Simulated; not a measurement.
# CH₃BOSe: single points with varied inputs

Aim: run CH₃BOSe under a spread of inputs, and see what each costs and gives.

Program: an electronic-structure code, Gaussian basis. Level of theory: the settings change from run to run. These are calculated values, not measurements.

**1. The molecule**

The geometry comes from an earlier relaxation with PBE0-D4 in a triple-zeta def2 set; it is a stationary point, not always the lowest conformer.

SMILES `BC(O)=[Se]`, 7 atoms, charge 0, spin multiplicity 1.

Atoms are counted from 1 here; the program's logs count them from 0.

Bond lengths: B1–C2 1.527 Å, B1–H5 1.196 Å, B1–H6 1.196 Å, C2–O3 1.301 Å, C2–Se4 1.781 Å, O3–H7 0.968 Å. Angles: C2–B1–H5 118.8°, C2–B1–H6 118.8°, H5–B1–H6 121.3°, B1–C2–O3 143.2°, B1–C2–Se4 88.1°, O3–C2–Se4 128.7°, C2–O3–H7 109.3°.

**2. wB97X/6-31G**

Options: atoms shaken by 0.03 Å.

in.yaml

```yaml
crystal:
  periodic: [false, false, false]
  atoms:
    - {symbol: B, position_ang: [-0.357920, 0.918158, -0.149862]}
    - {symbol: C, position_ang: [0.074113, -0.573887, -0.017604]}
    - {symbol: O, position_ang: [0.899304, -1.393538, 0.527715]}
    - {symbol: Se, position_ang: [-1.135460, -1.012076, -1.233976]}
    - {symbol: H, position_ang: [-1.146147, 1.322392, 0.560563]}
    - {symbol: H, position_ang: [0.271417, 1.524793, -0.920394]}
    - {symbol: H, position_ang: [1.480599, -0.826739, 1.170981]}
basis:
  gaussian: {orbitals: 6-31G}
hamiltonian: {xc: {name: wB97X}}
output: {forces: true}
```

Launch:

```console
$ dft run in.yaml --threads 2 --pin off --events-out ev --progress --plain --max-ram 4352MiB
```

The log of the run (excerpt; [...] marks lines left out):

```text
Functional definition: wB97X
  name "wB97X"
  cite "Chai & Head-Gordon, J. Chem. Phys. 128, 084106 (2008) doi:10.1063/1.2834918"
  cite "Becke, J. Chem. Phys. 107, 8554 (1997) doi:10.1063/1.475007"
[...]
  # The coefficients of nought are those of the uniform gas.
[...]
      + exact_x_lr(omega)
[...]
      + integral(e_c_pw_opposite_spin*poly(b97_u_opposite, 1, cos1, cos2, cos3, cos4))
674 factors; integrals over basis functions are off by at most 2.5e-4 eV
210 factors; integrals over basis functions are off by at most 5.7e-6 eV
[...]
mean field -69145.67073319 eV, -2541.0565308257 hartree, gradient 1.9e-5 eV, S^2 0.000000; 0 other end points of the search recorded, 0 dependent functions left out
[...]
reference -69145.67071096 eV, -2541.0565300088 hartree; 28, 28 occupied and 34, 34 virtual orbitals, 674 factors
Total energy: -69145.67071096 eV, -2541.0565300088 hartree
Atom 0 at    -0.357920     0.918158    -0.149862 Å, force     1.041291    -1.480425    -0.468762 eV/Å
Atom 1 at     0.074113    -0.573887    -0.017604 Å, force    -1.491802     1.331085    -1.064484 eV/Å
Atom 2 at     0.899304    -1.393538     0.527715 Å, force     3.005185     0.814382     2.933716 eV/Å
Atom 3 at    -1.135460    -1.012076    -1.233976 Å, force    -1.081971    -0.343047    -0.978502 eV/Å
Atom 4 at    -1.146147     1.322392     0.560563 Å, force    -1.042763     0.745757     0.996616 eV/Å
Atom 5 at     0.271417     1.524793    -0.920394 Å, force     0.326947     0.702985    -0.350523 eV/Å
Atom 6 at     1.480599    -0.826739     1.170981 Å, force    -0.756888    -1.770736    -1.068061 eV/Å
Dipole moment:     0.476642     0.114416     0.470241 e Å
```

It took 3.7 s on 2 threads of Arm Neoverse V1, shared host.

Largest force 4.278 eV/Å, dipole 3.26 D.

**3. PBE/def2-TZVPP**

Set apart from the defaults: charge +1, multiplicity 2, the search for lower states set to light.

in.yaml

```yaml
crystal:
  periodic: [false, false, false]
  atoms:
    - {symbol: B, position_ang: [-0.345207, 0.868424, -0.191918]}
    - {symbol: C, position_ang: [0.076245, -0.591458, -0.038070]}
    - {symbol: O, position_ang: [0.897956, -1.377187, 0.594778]}
    - {symbol: Se, position_ang: [-1.159547, -1.014329, -1.249168]}
    - {symbol: H, position_ang: [-1.132297, 1.325616, 0.584496]}
    - {symbol: H, position_ang: [0.273968, 1.571310, -0.936180]}
    - {symbol: H, position_ang: [1.449982, -0.850376, 1.190361]}
basis:
  gaussian: {orbitals: def2-TZVPP}
total_charge: 1
magnetization: {spin_polarized: true, initial_magnetization: 1}
hamiltonian: {xc: {name: PBE}}
scf: {lower_state_search: light}
```

The command is unchanged.

The log of the run:

```text
Functional definition: PBE
  name "PBE"
  cite "Perdew, Burke & Ernzerhof, Phys. Rev. Lett. 77, 3865 (1996) doi:10.1103/PhysRevLett.77.3865"
  parent pbe
  parameter kappa = 0.804
  parameter beta = 0.06672455060314922
  exchange = pbe_x(kappa = kappa, mu = beta*pi^2/3)
  correlation = pbe_c(beta = beta)
1064 factors; their error is unknown
mean field evaluation 1: about -69095.6111 eV, gradient 8.9e1 eV
mean field evaluation 2: about -68666.9306 eV, gradient 2.5e2 eV
mean field evaluation 4: about -69113.8139 eV, gradient 7.3e1 eV
mean field evaluation 8: about -69135.7640 eV, gradient 9.3e-1 eV
mean field evaluation 16: about -69135.7306 eV, gradient 5.6e-3 eV
mean field evaluation 32: about -69135.5574 eV, gradient 3.3e0 eV
mean field -69135.73059719 eV, -2540.6912375653 hartree, gradient 4.4e-6 eV, S^2 0.754584; 4 other end points of the search recorded, 0 dependent functions left out
reference -69135.73063560 eV, -2540.6912389770 hartree; 28, 27 occupied and 155, 156 virtual orbitals, 1064 factors
Total energy: -69135.73063560 eV, -2540.6912389770 hartree
```

It took 13 s on 2 threads of Arm Neoverse V1, shared host; peak memory 0.41 GiB.

⟨S²⟩ 0.755.

**4. r2SCAN50/def2-TZVPD**

Set apart from the defaults: D3(BJ) dispersion, high accuracy.

Changes to in.yaml since step 3:

```diff
@@ -11,6 +11,5 @@
 basis:
-  gaussian: {orbitals: def2-TZVPP}
-total_charge: 1
-magnetization: {spin_polarized: true, initial_magnetization: 1}
-hamiltonian: {xc: {name: PBE}}
-scf: {lower_state_search: light}
+  gaussian: {orbitals: def2-TZVPD}
+hamiltonian: {xc: {name: r2SCAN50}, dispersion: d3bj}
+accuracy: high
+output: {forces: true}
```

Launched as before.

The log of the run (excerpt; [...] marks lines left out):

```text
Warning: the engine holds no damping parameters fitted to this dispersion correction and functional, so the run takes those fitted to r2scan50 beside the three-body term, which d3bj leaves out (hamiltonian.dispersion, under Limitations)
Functional definition: r2SCAN50
  name "r2SCAN50"
  cite "Bursch, Neugebauer, Ehlert & Grimme, J. Chem. Phys. 156, 134105 (2022) doi:10.1063/5.0086040"
  cite "Furness, Kaplan, Ning, Perdew & Sun, J. Phys. Chem. Lett. 11, 8208 (2020) doi:10.1021/acs.jpclett.0c02405"
  cite "Furness, Kaplan, Ning, Perdew & Sun, J. Phys. Chem. Lett. 11, 9248 (2020) doi:10.1021/acs.jpclett.0c03077"
  parent r2scan
[...]
3127 factors; integrals over basis functions are off by at most 4.2e-9 eV
[...]
mean field -69155.47568752 eV, -2541.4168562514 hartree, gradient 6.5e-8 eV, S^2 0.000000; 0 other end points of the search recorded, 0 dependent functions left out
[...]
reference -69155.47568861 eV, -2541.4168562914 hartree; 28, 28 occupied and 170, 170 virtual orbitals, 3127 factors
Total energy: -69155.52529479 eV, -2541.4186792849 hartree
Atom 0 at    -0.345207     0.868424    -0.191918 Å, force    -0.021732     0.125304     0.000192 eV/Å
Atom 1 at     0.076245    -0.591458    -0.038070 Å, force     0.123036    -0.519429     0.029725 eV/Å
Atom 2 at     0.897956    -1.377187     0.594778 Å, force    -0.171938     0.884303    -0.016033 eV/Å
Atom 3 at    -1.159547    -1.014329    -1.249168 Å, force     0.364489     0.137218     0.359245 eV/Å
Atom 4 at    -1.132297     1.325616     0.584496 Å, force     0.146903    -0.109645    -0.132111 eV/Å
Atom 5 at     0.273968     1.571310    -0.936180 Å, force    -0.099117    -0.152583     0.133896 eV/Å
Atom 6 at     1.449982    -0.850376     1.190361 Å, force    -0.341641    -0.365169    -0.374914 eV/Å
Dipole moment:     0.416984    -0.022992     0.381875 e Å
```

It took 33 s on 2 threads of Arm Neoverse V1, shared host; peak memory 1.1 GiB.

Largest force 0.901 eV/Å, dipole 2.72 D.

**5. rPW86-PBE/def2-SVPD**

This run has unrestricted orbitals, density fitting with def2-universal-jkfit, a point charge of 0.50 e beside it, D4 dispersion, the search for lower states set to full.

Changes to in.yaml since step 4:

```diff
@@ -11,5 +11,6 @@
 basis:
-  gaussian: {orbitals: def2-TZVPD}
-hamiltonian: {xc: {name: r2SCAN50}, dispersion: d3bj}
-accuracy: high
+  gaussian: {orbitals: def2-SVPD, fitting: {mean_field: def2-universal-jkfit}, point_charges: [{charge: 0.50, position_ang: [4.857, -0.484, 0.642]}]}
+magnetization: {spin_polarized: true, initial_magnetization: 0}
+hamiltonian: {xc: {name: rPW86-PBE}, dispersion: d4}
+scf: {lower_state_search: full}
 output: {forces: true}
```

The command is unchanged.

The log of the run (excerpt; [...] marks lines left out):

```text
Functional definition: rPW86-PBE
  name "rPW86-PBE"
  cite "Murray, Lee & Langreth, J. Chem. Theory Comput. 5, 2754 (2009) doi:10.1021/ct900365q"
  cite "Perdew, Burke & Ernzerhof, Phys. Rev. Lett. 77, 3865 (1996) doi:10.1103/PhysRevLett.77.3865"
  parent pbe
[...]
547 factors; integrals over basis functions are off by at most 2.5e-1 eV
[...]
mean field -69177.79809752 eV, -2542.2371896882 hartree, gradient 1.8e-5 eV, S^2 0.000000; 1 other end points of the search recorded, 0 dependent functions left out
[...]
reference -69177.79822587 eV, -2542.2371944048 hartree; 28, 28 occupied and 100, 100 virtual orbitals, 547 factors
Total energy: -69177.96377093 eV, -2542.2432780736 hartree
Atom 0 at    -0.345207     0.868424    -0.191918 Å, force     0.098512     0.048214     0.132577 eV/Å
Atom 1 at     0.076245    -0.591458    -0.038070 Å, force    -0.520211     0.763142    -0.336604 eV/Å
Atom 2 at     0.897956    -1.377187     0.594778 Å, force     0.728668    -1.093382     0.355744 eV/Å
Atom 3 at    -1.159547    -1.014329    -1.249168 Å, force    -0.525477    -0.376076    -0.550395 eV/Å
Atom 4 at    -1.132297     1.325616     0.584496 Å, force    -0.182043     0.161239     0.176375 eV/Å
Atom 5 at     0.273968     1.571310    -0.936180 Å, force     0.160488     0.236454    -0.184857 eV/Å
Atom 6 at     1.449982    -0.850376     1.190361 Å, force     0.170483     0.260608     0.449596 eV/Å
Dipole moment:     0.197061    -0.108738     0.245134 e Å
```

Run time: 11 s. Hardware: 2 threads of Arm Neoverse V1, shared host; peak memory 0.32 GiB.

Largest force 1.361 eV/Å, dipole 1.60 D, ⟨S²⟩ 0.000.

**6. r2SCAN/def2-TZVPD**

This run has atoms shaken by 0.03 Å, high accuracy.

in.yaml

```yaml
crystal:
  periodic: [false, false, false]
  atoms:
    - {symbol: B, position_ang: [-0.323800, 0.843693, -0.187445]}
    - {symbol: C, position_ang: [0.120130, -0.600222, -0.065743]}
    - {symbol: O, position_ang: [0.875927, -1.403667, 0.662537]}
    - {symbol: Se, position_ang: [-1.170410, -1.061088, -1.212261]}
    - {symbol: H, position_ang: [-1.130891, 1.277799, 0.621847]}
    - {symbol: H, position_ang: [0.297882, 1.561521, -0.928695]}
    - {symbol: H, position_ang: [1.487544, -0.860530, 1.231604]}
basis:
  gaussian: {orbitals: def2-TZVPD}
hamiltonian: {xc: {name: r2SCAN}}
accuracy: high
output: {forces: true}
```

Launched as before.

The log of the run (excerpt; [...] marks lines left out):

```text
Functional definition: r2SCAN
  name "r2SCAN"
  cite "Furness, Kaplan, Ning, Perdew & Sun, J. Phys. Chem. Lett. 11, 8208 (2020) doi:10.1021/acs.jpclett.0c02405"
  cite "Furness, Kaplan, Ning, Perdew & Sun, J. Phys. Chem. Lett. 11, 9248 (2020) doi:10.1021/acs.jpclett.0c03077"
  parent r2scan
[...]
3135 factors; integrals over basis functions are off by at most 4.2e-9 eV
[...]
mean field -69156.94884458 eV, -2541.4709937746 hartree, gradient 3.1e-8 eV, S^2 0.000000; 0 other end points of the search recorded, 0 dependent functions left out
[...]
reference -69156.94884642 eV, -2541.4709938424 hartree; 28, 28 occupied and 170, 170 virtual orbitals, 3135 factors
Total energy: -69156.94884642 eV, -2541.4709938424 hartree
Atom 0 at    -0.323800     0.843693    -0.187445 Å, force    -0.063064     0.508390     0.107003 eV/Å
Atom 1 at     0.120130    -0.600222    -0.065743 Å, force    -0.140135    -0.470541     0.884531 eV/Å
Atom 2 at     0.875927    -1.403667     0.662537 Å, force     0.608669     0.724360     0.108501 eV/Å
Atom 3 at    -1.170410    -1.061088    -1.212261 Å, force     0.119236    -0.072210    -0.206129 eV/Å
Atom 4 at    -1.130891     1.277799     0.621847 Å, force     0.471192    -0.149156    -0.335138 eV/Å
Atom 5 at     0.297882     1.561521    -0.928695 Å, force    -0.249984    -0.034982     0.058391 eV/Å
Atom 6 at     1.487544    -0.860530     1.231604 Å, force    -0.745913    -0.505860    -0.617159 eV/Å
Dipole moment:     0.396135    -0.057904     0.340606 e Å
```

Wall time 26 s (2 threads of Arm Neoverse V1, shared host); peak memory 0.95 GiB.

Largest force 1.092 eV/Å, dipole 2.52 D.

(Continued in part 2 of 2.)
